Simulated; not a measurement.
Molecular dynamics of Na3H2OsO6

input.yaml

```yaml
accuracy: low
crystal:
  lattice:
    - [5.90799, 0.0, 0.0]
    - [0.0, 9.654151, 0.0]
    - [-2.93934, 0.0, 5.342984]
  atoms:
    - { symbol: Na, position: [0.026873, 0.75, 0.014518] }
    - { symbol: Na, position: [0.973127, 0.25, 0.985482] }
    - { symbol: Na, position: [0.706225, 0.570761, 0.255316] }
    - { symbol: Na, position: [0.293775, 0.070761, 0.744684] }
    - { symbol: Na, position: [0.293775, 0.429239, 0.744684] }
    - { symbol: Na, position: [0.706225, 0.929239, 0.255316] }
    - { symbol: H, position: [0.723538, 0.535005, 0.750979] }
    - { symbol: H, position: [0.276462, 0.035005, 0.249021] }
    - { symbol: H, position: [0.276462, 0.464995, 0.249021] }
    - { symbol: H, position: [0.723538, 0.964995, 0.750979] }
    - { symbol: Os, position: [0.397361, 0.75, 0.621069] }
    - { symbol: Os, position: [0.602639, 0.25, 0.378931] }
    - { symbol: O, position: [0.608847, 0.75, 0.482213] }
    - { symbol: O, position: [0.391153, 0.25, 0.517787] }
    - { symbol: O, position: [0.344305, 0.75, 0.890718] }
    - { symbol: O, position: [0.655695, 0.25, 0.109282] }
    - { symbol: O, position: [0.171357, 0.610672, 0.428686] }
    - { symbol: O, position: [0.828643, 0.110672, 0.571314] }
    - { symbol: O, position: [0.828643, 0.389328, 0.571314] }
    - { symbol: O, position: [0.171357, 0.889328, 0.428686] }
    - { symbol: O, position: [0.66751, 0.588008, 0.856285] }
    - { symbol: O, position: [0.33249, 0.088008, 0.143715] }
    - { symbol: O, position: [0.33249, 0.411992, 0.143715] }
    - { symbol: O, position: [0.66751, 0.911992, 0.856285] }
basis:
  ecutwfc: 420.0
kpoints:
  mp_grid: { grid: [2, 1, 2] }
hamiltonian:
  xc: pbe
scf:
  occupations: { method: fermi_dirac, width: 0.05 }
  lower_state_search: "off"
md:
  timestep: 0.75
  n_steps: 60
  ensemble: nvt_nose_hoover
  temperature: 1200.0
  initial_velocities: maxwell_boltzmann
  seed: 659648
  nose_hoover: { tau: 100.0, chain_length: 5 }
```

Launched with:

```bash
$ dft run input.yaml --threads 1 --pin off --max-ram 3072MiB --backend cpu --events-out ev --progress --plain --runs-dir out
```

It starts from an unrelaxed structure (largest force component 0.99 eV/Å).

Output, in part (one step line in 2):

```
md step     0: t =     0.00 fs  T =  1200.0 K  F+E_penalty+E_count = -38562.74129299 eV  E_kin = 3.567576 eV  conserved = -38559.17371702 eV  (14 SCF iters)
md step     2: t =     1.50 fs  T =  1099.0 K  F+E_penalty+E_count = -38562.43113671 eV  E_kin = 3.267361 eV  conserved = -38559.16379157 eV  (15 SCF iters)
md step     4: t =     3.00 fs  T =  1007.9 K  F+E_penalty+E_count = -38562.15659565 eV  E_kin = 2.996528 eV  conserved = -38559.16021394 eV  (14 SCF iters)
md step     6: t =     4.50 fs  T =   996.2 K  F+E_penalty+E_count = -38562.12879862 eV  E_kin = 2.961784 eV  conserved = -38559.16749084 eV  (7 SCF iters)
md step     8: t =     6.00 fs  T =   938.9 K  F+E_penalty+E_count = -38561.96172968 eV  E_kin = 2.791270 eV  conserved = -38559.17148322 eV  (8 SCF iters)
md step    10: t =     7.50 fs  T =   807.3 K  F+E_penalty+E_count = -38561.55536495 eV  E_kin = 2.400147 eV  conserved = -38559.15699055 eV  (15 SCF iters)
md step    12: t =     9.00 fs  T =   799.5 K  F+E_penalty+E_count = -38561.54364632 eV  E_kin = 2.376979 eV  conserved = -38559.16946335 eV  (9 SCF iters)
md step    14: t =    10.50 fs  T =   762.6 K  F+E_penalty+E_count = -38561.43050370 eV  E_kin = 2.267188 eV  conserved = -38559.16748383 eV  (9 SCF iters)
md step    16: t =    12.00 fs  T =   683.5 K  F+E_penalty+E_count = -38561.18397255 eV  E_kin = 2.032045 eV  conserved = -38559.15769916 eV  (9 SCF iters)
md step    18: t =    13.50 fs  T =   720.2 K  F+E_penalty+E_count = -38561.29675480 eV  E_kin = 2.141108 eV  conserved = -38559.16336748 eV  (7 SCF iters)
md step    20: t =    15.00 fs  T =   776.3 K  F+E_penalty+E_count = -38561.47072032 eV  E_kin = 2.307980 eV  conserved = -38559.17298250 eV  (13 SCF iters)
md step    22: t =    16.50 fs  T =   726.4 K  F+E_penalty+E_count = -38561.30497441 eV  E_kin = 2.159641 eV  conserved = -38559.15846790 eV  (9 SCF iters)
md step    24: t =    18.00 fs  T =   771.6 K  F+E_penalty+E_count = -38561.44524191 eV  E_kin = 2.293891 eV  conserved = -38559.16770925 eV  (9 SCF iters)
md step    26: t =    19.50 fs  T =   799.7 K  F+E_penalty+E_count = -38561.52967037 eV  E_kin = 2.377484 eV  conserved = -38559.17241204 eV  (8 SCF iters)
md step    28: t =    21.00 fs  T =   705.8 K  F+E_penalty+E_count = -38561.23511900 eV  E_kin = 2.098346 eV  conserved = -38559.16101349 eV  (8 SCF iters)
md step    30: t =    22.50 fs  T =   676.8 K  F+E_penalty+E_count = -38561.14381118 eV  E_kin = 2.011983 eV  conserved = -38559.16009108 eV  (11 SCF iters)
md step    32: t =    24.00 fs  T =   729.3 K  F+E_penalty+E_count = -38561.30559398 eV  E_kin = 2.168050 eV  conserved = -38559.17036374 eV  (8 SCF iters)
md step    34: t =    25.50 fs  T =   697.3 K  F+E_penalty+E_count = -38561.20287891 eV  E_kin = 2.073063 eV  conserved = -38559.16771527 eV  (8 SCF iters)
md step    36: t =    27.00 fs  T =   646.3 K  F+E_penalty+E_count = -38561.03550705 eV  E_kin = 1.921320 eV  conserved = -38559.15714448 eV  (7 SCF iters)
md step    38: t =    28.50 fs  T =   686.6 K  F+E_penalty+E_count = -38561.16617324 eV  E_kin = 2.041268 eV  conserved = -38559.17338802 eV  (8 SCF iters)
md step    40: t =    30.00 fs  T =   617.3 K  F+E_penalty+E_count = -38560.94475254 eV  E_kin = 1.835207 eV  conserved = -38559.16386886 eV  (13 SCF iters)
md step    42: t =    31.50 fs  T =   558.3 K  F+E_penalty+E_count = -38560.75830457 eV  E_kin = 1.659842 eV  conserved = -38559.15833580 eV  (7 SCF iters)
md step    44: t =    33.00 fs  T =   610.6 K  F+E_penalty+E_count = -38560.91653938 eV  E_kin = 1.815336 eV  conserved = -38559.16705390 eV  (8 SCF iters)
md step    46: t =    34.50 fs  T =   622.1 K  F+E_penalty+E_count = -38560.95061162 eV  E_kin = 1.849547 eV  conserved = -38559.17380017 eV  (8 SCF iters)
md step    48: t =    36.00 fs  T =   537.9 K  F+E_penalty+E_count = -38560.67361484 eV  E_kin = 1.599136 eV  conserved = -38559.15396493 eV  (10 SCF iters)
md step    50: t =    37.50 fs  T =   599.3 K  F+E_penalty+E_count = -38560.86810464 eV  E_kin = 1.781699 eV  conserved = -38559.17290154 eV  (14 SCF iters)
md step    52: t =    39.00 fs  T =   593.6 K  F+E_penalty+E_count = -38560.83692597 eV  E_kin = 1.764894 eV  conserved = -38559.16652387 eV  (10 SCF iters)
md step    54: t =    40.50 fs  T =   548.5 K  F+E_penalty+E_count = -38560.68622254 eV  E_kin = 1.630555 eV  conserved = -38559.15804367 eV  (9 SCF iters)
md step    56: t =    42.00 fs  T =   613.9 K  F+E_penalty+E_count = -38560.87817373 eV  E_kin = 1.825017 eV  conserved = -38559.16397816 eV  (8 SCF iters)
md step    58: t =    43.50 fs  T =   683.1 K  F+E_penalty+E_count = -38561.08304599 eV  E_kin = 2.030986 eV  conserved = -38559.17297360 eV  (7 SCF iters)
md step    60: t =    45.00 fs  T =   648.0 K  F+E_penalty+E_count = -38560.95163804 eV  E_kin = 1.926376 eV  conserved = -38559.15686720 eV  (14 SCF iters)
```

All steps were run. The conserved energy stayed within 0.82 meV per atom of its start (net change 0.7 meV per atom), so the integration is sound. The mean temperature of the second half is 48 % below the set value. A run of 0.045 ps of so small a system gives no equilibrium averages. Limits of this set-up: coarse k mesh, low accuracy level.

Mean squared displacements from the first frame to the last, about the centre of mass: Na 0.13 Å², H 0.14 Å², Os 0.00 Å², O 0.13 Å².

Last frame:

```xyz
24
Lattice="5.9080 0.0000 0.0000 0.0000 9.6542 0.0000 -2.9393 0.0000 5.3430" Properties=species:S:1:pos:R:3
Na 0.139 7.391 -0.022
Na 3.005 2.332 5.401
Na 3.547 5.526 1.529
Na -0.648 0.610 3.744
Na -0.028 3.964 3.859
Na 3.426 9.355 0.957
H 2.001 5.354 4.423
H 1.092 0.401 1.077
H 0.883 4.123 1.114
H 2.004 9.569 3.899
Os 0.496 7.209 3.391
Os 2.440 2.405 2.024
O 2.241 6.999 2.886
O 0.629 2.413 2.439
O -0.721 7.620 4.677
O 3.753 2.548 0.769
O -0.364 5.773 2.620
O 2.890 0.975 3.007
O 3.107 3.587 3.236
O -0.022 8.276 1.935
O 1.345 5.824 4.917
O 1.680 0.907 0.573
O 1.667 4.105 0.656
O 1.228 9.056 4.301
```

Run time: 8.6 min on 1 thread of Arm Neoverse V1, with other jobs on the host, peak memory 0.65 GiB.
